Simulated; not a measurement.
# ZnSe₂: energy over volume and cell shape, part 2 of 4

A grid of calculations on ZnSe₂ (Pa-3, No. 205; 12 atoms in the cell), to see where the energy is lowest and how it rises around there.

DFT PBE, scalar-relativistic, plane waves, PAW.

### 3 Relaxing cell and atoms

input.yaml reads:

```yaml
crystal:
  lattice:
    - [6.374129, 0.0, 0.0]
    - [0.0, 6.374129, 0.0]
    - [0.0, 0.0, 6.374129]
  atoms:
    - { symbol: Zn, position: [0.5, 0.5, 0.0] }
    - { symbol: Zn, position: [0.5, 0.0, 0.5] }
    - { symbol: Zn, position: [0.0, 0.5, 0.5] }
    - { symbol: Zn, position: [0.0, 0.0, 0.0] }
    - { symbol: Se, position: [0.108523, 0.891477, 0.391477] }
    - { symbol: Se, position: [0.891477, 0.391477, 0.108523] }
    - { symbol: Se, position: [0.391477, 0.108523, 0.891477] }
    - { symbol: Se, position: [0.608523, 0.608523, 0.608523] }
    - { symbol: Se, position: [0.891477, 0.108523, 0.608523] }
    - { symbol: Se, position: [0.108523, 0.608523, 0.891477] }
    - { symbol: Se, position: [0.608523, 0.891477, 0.108523] }
    - { symbol: Se, position: [0.391477, 0.391477, 0.391477] }
basis:
  ecutwfc: 520.0
kpoints:
  mp_grid: { grid: [4, 4, 4] }
hamiltonian:
  xc: pbe
  pseudopotentials: { kind: paw, paw: { folder: soft_1 } }
scf:
  occupations: { method: gaussian, width: 0.02 }
output:
  forces: true
  stress: true
  eigenvalues: true
relax:
  adjacent_minimum: "off"
  f_tol: 0.005
  max_steps: 80
  cell: { stress_tol: 0.05 }
```

Command:

```
dft run input.yaml --threads 4 --pin off --max-ram 8192MiB --backend cpu --events-out ev --progress --plain --runs-dir out
```

Output:

```text
Warning: RAYON_NUM_THREADS=4 ignored (pool sized by the plan → 4); use --threads N
Engine: dft, x86_64-unknown-linux-gnu
Pseudopotentials: kind: paw
Pseudopotential: Zn, paw, valence charge 12, recommended cutoff 420 eV (normal), <dir>
Pseudopotential: Se, paw, valence charge 16, recommended cutoff 420 eV (normal), <dir>
Functional definition: PBE
  parameter kappa = 0.804
  parameter beta = 0.06672455060314922
  exchange = pbe_x(kappa = kappa, mu = beta*pi^2/3)
  correlation = pbe_c(beta = beta)
Crystal: 12 atoms, lattice volume = 258.978 Å³
Basis set: ecut = 520 eV, 6979 PW (Γ), exchange–correlation on 96×96×96 points (8 copies of the dense FFT grid, shifted against one another)
Bands: 106, of which v1, the nominal top of the filled ones, is band 88 counted from 1 (87 counted from 0)
Symmetry: 24 space group operations
Space group: Pa-3 (ITA 205), of the structure as read, at distance tolerance 6.4e-5 Å
k-points: 11 of 64
Non-local potential: Zn, projectors of the file, l = 0: 2, l = 1: 2, l = 2: 3, l = 3: 1
Non-local potential: Se, projectors of the file, l = 0: 2, l = 1: 2, l = 2: 3, l = 3: 1
PAW form: soft (Blöchl's): semilocal exchange-correlation on the pseudo side does not see the compensation charge
PAW one-centre angular grid: Zn, 590 points (default); XC on 64 Gauss nodes
PAW one-centre angular grid: Se, 590 points (default); XC on 64 Gauss nodes
Initial density: superposition of atomic densities (chi_scale 0.1, normalization cell, long waves kept (reshape's long-wave potential 0.00 eV rms))
Initial wavefunctions: pseudopotential atomic-orbital guess
Functional: x = pbe(κ = 0.804, μ = 0.2195149727645171), c = pbe(β = 0.06672455060314922)
SCF iter   1: F=—  HF=-57036.113298 eV  |F-HF|=—  |Δ(HF+E_count)|=         —  Δρ=7.09e-2  dr2=1.01e1  ethr=3.10e-3  ⟨swp⟩=6.2  Hψ=4457  notcnv=0  defer=5
preconditioner: auto → Resta (q_TF=auto, 2.558 Å⁻¹)  ε∞=4.8  [insulator: Δε(μ)=0.773 eV  Ē_g=11.653 eV  σ=0.020 eV  W_gap=1.00  n_scr=80 (ndim 8)  ℏωp=22.6 eV  f_vac=0.000  D(μ)=0.00/eV (n_scr^D=0)  ε∞_Penn≈4.8]
SCF iter   2: F=—  HF=-57033.343055 eV  |F-HF|=—  |Δ(HF+E_count)|=    2.77e0  Δρ=1.94e-2  dr2=1.01e0  ethr=3.10e-3  ⟨swp⟩=2.9  Hψ=1922  notcnv=0  defer=117
SCF iter   3: F=—  HF=-57032.849466 eV  |F-HF|=—  |Δ(HF+E_count)|=   4.94e-1  Δρ=1.31e-2  dr2=4.04e-1  ethr=5.75e-4  ⟨swp⟩=2.0  Hψ=1596  notcnv=0  defer=117
SCF iter   4: F=—  HF=-57032.781877 eV  |F-HF|=—  |Δ(HF+E_count)|=   6.76e-2  Δρ=6.00e-3  dr2=5.16e-2  ethr=2.29e-4  ⟨swp⟩=2.9  Hψ=1633  notcnv=0  defer=117
SCF iter   5: F=—  HF=-57032.800083 eV  |F-HF|=—  |Δ(HF+E_count)|=   1.82e-2  Δρ=1.82e-3  dr2=5.02e-3  ethr=2.93e-5  ⟨swp⟩=2.9  Hψ=1892  notcnv=0  defer=117
SCF iter   6: F=—  HF=-57032.799124 eV  |F-HF|=—  |Δ(HF+E_count)|=   9.59e-4  Δρ=8.09e-4  dr2=9.98e-4  ethr=2.85e-6  ⟨swp⟩=2.0  Hψ=1797  notcnv=0  defer=117
SCF iter   7: F=—  HF=-57032.799308 eV  |F-HF|=—  |Δ(HF+E_count)|=   1.84e-4  Δρ=1.81e-4  dr2=7.81e-5  ethr=5.67e-7  ⟨swp⟩=2.0  Hψ=1769  notcnv=0  defer=117
SCF iter   8: F=—  HF=-57032.799476 eV  |F-HF|=—  |Δ(HF+E_count)|=   1.67e-4  Δρ=4.68e-5  dr2=3.96e-6  ethr=4.44e-8  ⟨swp⟩=2.0  Hψ=2017  notcnv=0  defer=117
SCF iter   9: F=—  HF=-57032.799481 eV  |F-HF|=—  |Δ(HF+E_count)|=   5.55e-6  Δρ=9.77e-6  dr2=1.55e-7  ethr=2.25e-9  ⟨swp⟩=2.0  Hψ=1577  notcnv=0  defer=117
SCF iter  10: F=-57032.799481 eV  HF=-57032.799481 eV  |F-HF|=8.79e-9  |Δ(HF+E_count)|=   1.34e-7  Δρ=1.71e-6  dr2=6.97e-9  ethr=5.68e-11  ⟨swp⟩=10.7  Hψ=5932  notcnv=0
SCF 1 converged in 10 iterations: F = -57032.799481 eV  dr2 = 6.97e-9
relax step   1: F+E_penalty+E_count = -57032.79948149 eV  Δ(F+E_penalty+E_count) = +0.000e0 eV  max|allowed force component| = 2.709e-3 eV/Å  Δτ_max = 0.0000 Å  P = -0.289 GPa  Ω = 258.978 Å³  (10 SCF iters, dr2 threshold 1.00e-7 eV, accepted)
Crystal: 12 atoms, lattice volume = 257.291 Å³
Basis set: ecut = 520 eV, 6931 PW (Γ), exchange–correlation on 96×96×96 points (8 copies of the dense FFT grid, shifted against one another)
Initial density: handed on by an earlier stage of this run
Initial wavefunctions: those handed on with the density
iter 1 solved again at ethr=2.49e-7 eV; its pass at ethr=3.10e-3 eV (dr2=4.38e-4 eV) is discarded
SCF iter   1: F=—  HF=-57032.800617 eV  |F-HF|=—  |Δ(HF+E_count)|=         —  Δρ=3.21e-4  dr2=3.91e-4  ethr=2.49e-7  ⟨swp⟩=2.1  Hψ=4698  notcnv=0
preconditioner: auto → Resta (q_TF=auto, 2.561 Å⁻¹)  ε∞=5.6  [insulator: Δε(μ)=0.804 eV  Ē_g=10.630 eV  σ=0.020 eV  W_gap=1.00  n_scr=80 (ndim 8)  ℏωp=22.7 eV  f_vac=0.007  D(μ)=0.00/eV (n_scr^D=0)  ε∞_Penn≈5.6]
SCF iter   2: F=—  HF=-57032.800530 eV  |F-HF|=—  |Δ(HF+E_count)|=   8.74e-5  Δρ=1.62e-4  dr2=8.91e-5  ethr=2.22e-7  ⟨swp⟩=2.0  Hψ=1463  notcnv=0
SCF iter   3: F=—  HF=-57032.800636 eV  |F-HF|=—  |Δ(HF+E_count)|=   1.06e-4  Δρ=9.00e-5  dr2=2.67e-5  ethr=5.06e-8  ⟨swp⟩=2.0  Hψ=1590  notcnv=0
SCF iter   4: F=—  HF=-57032.800629 eV  |F-HF|=—  |Δ(HF+E_count)|=   6.63e-6  Δρ=4.50e-5  dr2=4.07e-6  ethr=1.51e-8  ⟨swp⟩=2.0  Hψ=1606  notcnv=0
SCF iter   5: F=-57032.800630 eV  HF=-57032.800630 eV  |F-HF|=9.54e-8  |Δ(HF+E_count)|=   8.77e-7  Δρ=5.80e-6  dr2=1.09e-7  ethr=1.19e-10  ⟨swp⟩=3.6  Hψ=4866  notcnv=0
SCF 2 converged in 5 iterations: F = -57032.800630 eV  dr2 = 1.09e-7
relax step   2: F+E_penalty+E_count = -57032.80063017 eV  Δ(F+E_penalty+E_count) = -1.149e-3 eV  max|allowed force component| = 1.081e-3 eV/Å  Δτ_max = 0.0017 Å  P = +0.086 GPa  Ω = 257.291 Å³  energy of the carried Pulay correction = +1.132e-4 eV  (5 SCF iters, dr2 threshold 2.09e-7 eV, accepted)
Crystal: 12 atoms, lattice volume = 257.693 Å³
iter 1 solved again at ethr=1.33e-8 eV; its pass at ethr=3.10e-3 eV (dr2=2.34e-5 eV) is discarded
SCF iter   1: F=—  HF=-57032.800592 eV  |F-HF|=—  |Δ(HF+E_count)|=         —  Δρ=7.71e-5  dr2=2.14e-5  ethr=1.33e-8  ⟨swp⟩=2.1  Hψ=4412  notcnv=0
preconditioner: auto → Resta (q_TF=auto, 2.560 Å⁻¹)  ε∞=5.6  [insulator: Δε(μ)=0.804 eV  Ē_g=10.617 eV  σ=0.020 eV  W_gap=1.00  n_scr=80 (ndim 8)  ℏωp=22.7 eV  f_vac=0.009  D(μ)=0.00/eV (n_scr^D=0)  ε∞_Penn≈5.6]
SCF iter   2: F=—  HF=-57032.800616 eV  |F-HF|=—  |Δ(HF+E_count)|=   2.39e-5  Δρ=3.92e-5  dr2=4.40e-6  ethr=1.22e-8  ⟨swp⟩=2.0  Hψ=1586  notcnv=0
SCF iter   3: F=—  HF=-57032.800715 eV  |F-HF|=—  |Δ(HF+E_count)|=   9.87e-5  Δρ=1.96e-5  dr2=1.31e-6  ethr=2.50e-9  ⟨swp⟩=2.0  Hψ=1567  notcnv=0
SCF iter   4: F=—  HF=-57032.800714 eV  |F-HF|=—  |Δ(HF+E_count)|=   3.20e-7  Δρ=1.04e-5  dr2=1.95e-7  ethr=7.46e-10  ⟨swp⟩=2.0  Hψ=1606  notcnv=0
SCF iter   5: F=-57032.800714 eV  HF=-57032.800714 eV  |F-HF|=5.09e-10  |Δ(HF+E_count)|=   2.95e-8  Δρ=1.33e-6  dr2=5.90e-9  ethr=1.06e-11  ⟨swp⟩=3.2  Hψ=4598  notcnv=0
SCF 3 converged in 5 iterations: F = -57032.800714 eV  dr2 = 5.90e-9
relax step   3: F+E_penalty+E_count = -57032.80071422 eV  Δ(F+E_penalty+E_count) = -8.405e-5 eV  max|allowed force component| = 1.642e-4 eV/Å  Δτ_max = 0.0005 Å  P = -0.001 GPa  Ω = 257.693 Å³  energy of the carried Pulay correction = +8.615e-5 eV  (5 SCF iters, dr2 threshold 1.87e-8 eV, accepted)
Initial wavefunctions: pseudopotential atomic-orbital guess (no wavefunctions were taken with the density)
iter 1 solved again at ethr=4.05e-8 eV; its pass at ethr=3.10e-3 eV (dr2=7.13e-5 eV) is discarded
SCF iter   1: F=—  HF=-57032.800481 eV  |F-HF|=—  |Δ(HF+E_count)|=         —  Δρ=4.84e-6  dr2=2.21e-8  ethr=4.05e-8  ⟨swp⟩=4.0  Hψ=8151  notcnv=0
preconditioner: auto → Resta (q_TF=auto, 2.560 Å⁻¹)  ε∞=5.6  [insulator: Δε(μ)=0.804 eV  Ē_g=10.618 eV  σ=0.020 eV  W_gap=1.00  n_scr=80 (ndim 8)  ℏωp=22.7 eV  f_vac=0.009  D(μ)=0.00/eV (n_scr^D=0)  ε∞_Penn≈5.6]
SCF iter   2: F=—  HF=-57032.800610 eV  |F-HF|=—  |Δ(HF+E_count)|=   1.28e-4  Δρ=4.65e-6  dr2=2.55e-8  ethr=1.25e-11  ⟨swp⟩=3.0  Hψ=2518  notcnv=0
SCF iter   3: F=—  HF=-57032.800610 eV  |F-HF|=—  |Δ(HF+E_count)|=   1.16e-8  Δρ=2.35e-6  dr2=6.04e-9  ethr=1.25e-11  ⟨swp⟩=2.0  Hψ=1606  notcnv=0
SCF iter   4: F=—  HF=-57032.800610 eV  |F-HF|=—  |Δ(HF+E_count)|=   6.50e-9  Δρ=3.21e-7  dr2=3.86e-10  ethr=3.43e-12  ⟨swp⟩=2.0  Hψ=1606  notcnv=0
SCF iter   5: F=-57032.800610 eV  HF=-57032.800610 eV  |F-HF|=5.09e-11  |Δ(HF+E_count)|=  4.37e-10  Δρ=2.40e-7  dr2=1.10e-10  ethr=1.00e-12  ⟨swp⟩=4.3  Hψ=3670  notcnv=0
SCF 4 converged in 5 iterations: F = -57032.800610 eV  dr2 = 1.10e-10
relax step   4: F+E_penalty+E_count = -57032.80060977 eV  Δ(F+E_penalty+E_count) = +1.044e-4 eV  max|allowed force component| = 1.699e-4 eV/Å  Δτ_max = 0.0000 Å  P = -0.002 GPa  Ω = 257.693 Å³  stress off target by 1.53e-3 GPa  SCF on the basis re-selected at this cell (its energy is not comparable with the rows above)  (5 SCF iters)
basis re-selected at this cell: Δ(F+E_penalty+E_count) = +1.044e-4 eV, ΔP = -0.000 GPa vs the last step (what re-selecting the basis moved, of the pressure what is left beyond the Pulay correction that the steps carried, after the strain that the cell walked since its last selection, with what the two solves' SCF thresholds leave and, on support functions, any second-order correction that the steps lacked; it is no measure of the basis error at this ecutwfc). This SCF's stress stands 1.53e-3 GPa from its target on what of the cell is left free (relax.cell.stress_tol is 5.00e-2 GPa) and its largest allowed force component is 1.70e-4 eV/Å (relax.f_tol is 5.00e-3 eV/Å): within both
SCF converged after 5 iterations
Free energy (F): -57032.800610 eV
Harris-Foulkes:  -57032.800610 eV  (|F-HF|=5.09e-11)
Internal energy: -57032.800610 eV  (E = F + TS)
E sigma→0 (E₀):  -57032.800610 eV
Fermi energy:    9.050785 eV
--- Per-component energies (eV) ---
  E_band       = -2938.033633
  E_kinetic    = 1463.806331
  E_local      = -28069.281131  (includes V_loc(G=0)·N_el)
  E_nonlocal   = 461.897056
  E_hartree    = 13664.606733
  E_xc         = -989.627985
  E_vxc        = -920.866095  (∫ρ·V_xc dr)
  E_paw        = -24641.291460  (= ΣΔE_a)
  E_vpaw       = -3202.804027  (= ΣTr[D̂ρ^β])
  E_aug_tail   = 0.000418  (compensation charges beyond the density's cutoff)
  E_ewald      = -18922.910572
  E_smearing   = -0.000000  (= −TS)
  E_closure    = -0.000000  (closes the sum)
  Σ components = -57032.800610   (vs F -57032.800610, Δ=0.00e0)
--- Forces (eV/Å), atoms counted from 1 ---
  atom   1  Zn    -0.00000000     0.00000000     0.00000000
  atom   2  Zn    -0.00000000    -0.00000000    -0.00000000
  atom   3  Zn    -0.00000000     0.00000000     0.00000000
  atom   4  Zn     0.00000000     0.00000000     0.00000000
  atom   5  Se    -0.00016986     0.00016986     0.00016986
  atom   6  Se     0.00016986     0.00016986    -0.00016986
  atom   7  Se     0.00016986    -0.00016986     0.00016986
  atom   8  Se    -0.00016986    -0.00016986    -0.00016986
  atom   9  Se     0.00016986    -0.00016986    -0.00016986
  atom  10  Se    -0.00016986    -0.00016986     0.00016986
  atom  11  Se    -0.00016986     0.00016986    -0.00016986
  atom  12  Se     0.00016986     0.00016986     0.00016986
  max |Σ_I F_I| component: 2.06e-18 eV/Å
--- Stress (GPa, compression-positive) ---
       -0.001530       0.000000       0.000000
        0.000000      -0.001530      -0.000000
        0.000000      -0.000000      -0.001530
  P = ⅓ Tr σ = -0.0015 GPa (-0.015 kbar)
--- Band table (eV; the first three rows and the last of 11) ---
  k-point 0: bands = ["-39.5611", "-39.5611", "-39.5611", "-39.5608", "-39.4883", "-39.4878", "-39.4878", "-39.4878", "-39.4713", "-39.4713", "-39.4713", "-39.4710", "-39.4710", "-39.4708", "-39.4708", "-39.4708", "-39.4491", "-39.4491", "-39.4491", "-39.4491", "-39.4491", "-39.4490", "-39.4490", "-39.4490", "-39.2811", "-39.2811", "-39.2811", "-39.2809", "-39.2809", "-39.2809", "-39.2807", "-39.2807", "-39.2790", "-39.2790", "-39.2790", "-39.2788", "-39.2788", "-39.2787", "-39.2787", "-39.2787", "-6.5690", "-5.5636", "-5.5636", "-5.5636", "-3.4011", "-3.4011", "-3.4011", "-2.8827", "1.5533", "1.5533", "1.5533", "1.6432", "1.6432", "1.6432", "1.6445", "1.6445", "1.8343", "1.8343", "1.8343", "1.8755", "1.8755", "1.8832", "1.8832", "1.8832", "1.8874", "1.9274", "1.9274", "1.9274", "3.5406", "3.5406", "3.5406", "3.7592", "3.7592", "3.7592", "3.8551", "4.4587", "4.4587", "4.4711", "4.4711", "4.4711", "5.9476", "5.9476", "5.9476", "7.9504", "7.9504", "7.9504", "8.6490", "8.6490", "9.7416", "9.9094", "10.7873", "10.7873", "10.7873", "13.0137", "13.0137", "13.0137", "13.3691", "13.3691", "13.3691", "14.5153", "15.0658", "15.0658", "15.0658", "15.2364", "15.2364", "15.2364"]
  k-point 1: bands = ["-39.5611", "-39.5611", "-39.5610", "-39.5608", "-39.4882", "-39.4879", "-39.4878", "-39.4878", "-39.4712", "-39.4712", "-39.4712", "-39.4710", "-39.4709", "-39.4708", "-39.4708", "-39.4708", "-39.4491", "-39.4491", "-39.4491", "-39.4491", "-39.4491", "-39.4490", "-39.4490", "-39.4490", "-39.2811", "-39.2811", "-39.2811", "-39.2810", "-39.2810", "-39.2809", "-39.2807", "-39.2807", "-39.2790", "-39.2790", "-39.2790", "-39.2788", "-39.2788", "-39.2787", "-39.2787", "-39.2787", "-6.4456", "-5.7417", "-5.5480", "-5.5473", "-3.3891", "-3.3871", "-3.3589", "-2.9977", "1.5762", "1.5957", "1.6076", "1.6444", "1.6601", "1.6645", "1.6735", "1.6875", "1.8167", "1.8256", "1.8295", "1.8552", "1.8635", "1.8658", "1.8667", "1.8678", "1.8818", "1.8842", "1.9097", "1.9106", "2.9334", "3.1368", "3.1721", "3.3653", "3.8782", "4.1825", "4.2257", "4.2604", "4.7254", "4.9500", "5.1461", "5.5525", "5.5556", "6.1531", "6.2069", "7.6114", "7.7040", "7.8649", "8.2156", "8.6157", "9.5566", "9.9731", "10.3987", "10.5139", "11.1826", "12.0689", "12.4161", "12.7061", "13.5455", "13.6275", "13.8092", "14.1911", "14.4215", "14.9149", "14.9607", "15.0445", "15.4219", "15.6430"]
  k-point 2: bands = ["-39.5611", "-39.5611", "-39.5609", "-39.5609", "-39.4881", "-39.4881", "-39.4878", "-39.4878", "-39.4711", "-39.4711", "-39.4711", "-39.4711", "-39.4709", "-39.4709", "-39.4709", "-39.4709", "-39.4491", "-39.4491", "-39.4491", "-39.4491", "-39.4491", "-39.4491", "-39.4490", "-39.4490", "-39.2811", "-39.2811", "-39.2810", "-39.2810", "-39.2809", "-39.2809", "-39.2808", "-39.2808", "-39.2789", "-39.2789", "-39.2789", "-39.2789", "-39.2788", "-39.2788", "-39.2787", "-39.2787", "-6.1199", "-6.1199", "-5.5314", "-5.5314", "-3.3753", "-3.3753", "-3.2144", "-3.2144", "1.6044", "1.6044", "1.6347", "1.6347", "1.7175", "1.7175", "1.7180", "1.7180", "1.8046", "1.8046", "1.8159", "1.8159", "1.8301", "1.8301", "1.8442", "1.8442", "1.8826", "1.8826", "1.8926", "1.8926", "2.7970", "2.7970", "3.0719", "3.0719", "3.9028", "3.9028", "4.7568", "4.7568", "5.2045", "5.2045", "5.4664", "5.4664", "6.3220", "6.3220", "6.7695", "6.7695", "7.2103", "7.2103", "8.4966", "8.4966", "9.9085", "9.9085", "9.9943", "9.9943", "11.7310", "11.7310", "11.7670", "11.7670", "13.3064", "13.3064", "14.2489", "14.2489", "14.6999", "14.6999", "15.3411", "15.3411", "15.9510", "15.9510"]
  k-point 10: bands = ["-39.5610", "-39.5610", "-39.5610", "-39.5610", "-39.4880", "-39.4880", "-39.4880", "-39.4880", "-39.4712", "-39.4712", "-39.4712", "-39.4712", "-39.4708", "-39.4708", "-39.4708", "-39.4708", "-39.4491", "-39.4491", "-39.4491", "-39.4491", "-39.4490", "-39.4490", "-39.4490", "-39.4490", "-39.2810", "-39.2810", "-39.2810", "-39.2810", "-39.2809", "-39.2809", "-39.2809", "-39.2809", "-39.2790", "-39.2790", "-39.2790", "-39.2790", "-39.2787", "-39.2787", "-39.2787", "-39.2787", "-5.7589", "-5.7589", "-5.7589", "-5.7589", "-3.5038", "-3.5038", "-3.5038", "-3.5038", "1.5500", "1.5500", "1.5500", "1.5500", "1.5940", "1.5940", "1.5940", "1.5940", "1.8479", "1.8479", "1.8479", "1.8479", "1.8716", "1.8716", "1.8716", "1.8716", "1.9099", "1.9099", "1.9099", "1.9099", "3.6198", "3.6198", "3.6198", "3.6198", "3.9804", "3.9804", "3.9804", "3.9804", "6.4030", "6.4030", "6.4030", "6.4030", "6.5271", "6.5271", "6.5271", "6.5271", "6.7913", "6.7913", "6.7913", "6.7913", "9.9953", "9.9953", "9.9953", "9.9953", "11.2363", "11.2363", "11.2363", "11.2363", "13.1163", "13.1163", "13.1163", "13.1163", "15.2940", "15.2940", "15.2940", "15.2940", "15.3775", "15.3775"]
--- Relaxed structure (3 steps of the walk, 3 accepted, 1 SCFs on fresh bases) ---
  F+E_penalty+E_count = -57032.80060977 eV   max|allowed force component| = 1.699e-4 eV/Å   (the final SCF, on the basis selected at the relaxed cell)
  cell:  # Å, volume = 257.6929 Å³
    - [6.363569903593096, -5.135813185032628e-34, -6.419766481290786e-35]
    - [-5.7777898331617076e-34, 6.363569903593096, 0.0]
    - [0.0, 0.0, 6.363569903593096]
  atoms:
    - { symbol: Zn, position: [0.5, 0.5, -7.087257022917063e-22] }
    - { symbol: Zn, position: [0.5, -7.087257022917082e-22, 0.5] }
    - { symbol: Zn, position: [-1.2757062641250687e-20, 0.5, 0.5] }
    - { symbol: Zn, position: [-1.2757062641250768e-20, -7.087257022916963e-22, -7.087257022917069e-22] }
    - { symbol: Se, position: [0.10862896598718559, 0.8913710340128145, 0.3913710340128145] }
    - { symbol: Se, position: [0.8913710340128145, 0.3913710340128145, 0.10862896598718559] }
    - { symbol: Se, position: [0.3913710340128145, 0.10862896598718559, 0.8913710340128145] }
    - { symbol: Se, position: [0.6086289659871856, 0.6086289659871856, 0.6086289659871856] }
    - { symbol: Se, position: [0.8913710340128145, 0.10862896598718559, 0.6086289659871856] }
    - { symbol: Se, position: [0.10862896598718559, 0.6086289659871856, 0.8913710340128145] }
    - { symbol: Se, position: [0.6086289659871856, 0.8913710340128145, 0.10862896598718559] }
    - { symbol: Se, position: [0.3913710340128145, 0.3913710340128145, 0.3913710340128145] }
```

Run time: 25 s. Hardware: 4 threads of AMD EPYC 7B13 (Zen 3), shared host; peak memory 1.2 GiB.

Step by step:

| step | E - E(step 1) (eV/cell) | largest force component (eV/Å) | pressure (GPa) | volume (Å³) |
| --- | --- | --- | --- | --- |
| 1 | 0.0000 | 0.0027 | -0.29 | 258.98 |
| 2 | -0.0011 | 0.0011 | 0.09 | 257.29 |
| 3 | -0.0012 | 0.0002 | 0.00 | 257.69 |
| 4 | -0.0011 | 0.0002 | 0.00 | 257.69 |

Step 1 is the start. Step 4 repeats the geometry before it on a plane-wave basis chosen anew for that cell, so its energy need not be comparable with the rows above.

|  | before | after | change |
| --- | --- | --- | --- |
| a (Å) | 6.374 | 6.364 | -0.2 % |
| b (Å) | 6.374 | 6.364 | -0.2 % |
| c (Å) | 6.374 | 6.364 | -0.2 % |
| volume (Å³/atom) | 21.58 | 21.47 | -0.5 % |
| shortest distance (Å) | 2.396 | 2.395 | -0.1 % |
| space group (0.01 Å) | Pa-3 | Pa-3 | same |

The run keeps the 24 symmetry operations of the start, so it could not have lowered the symmetry.

(Part 2 of 4 ends here.)
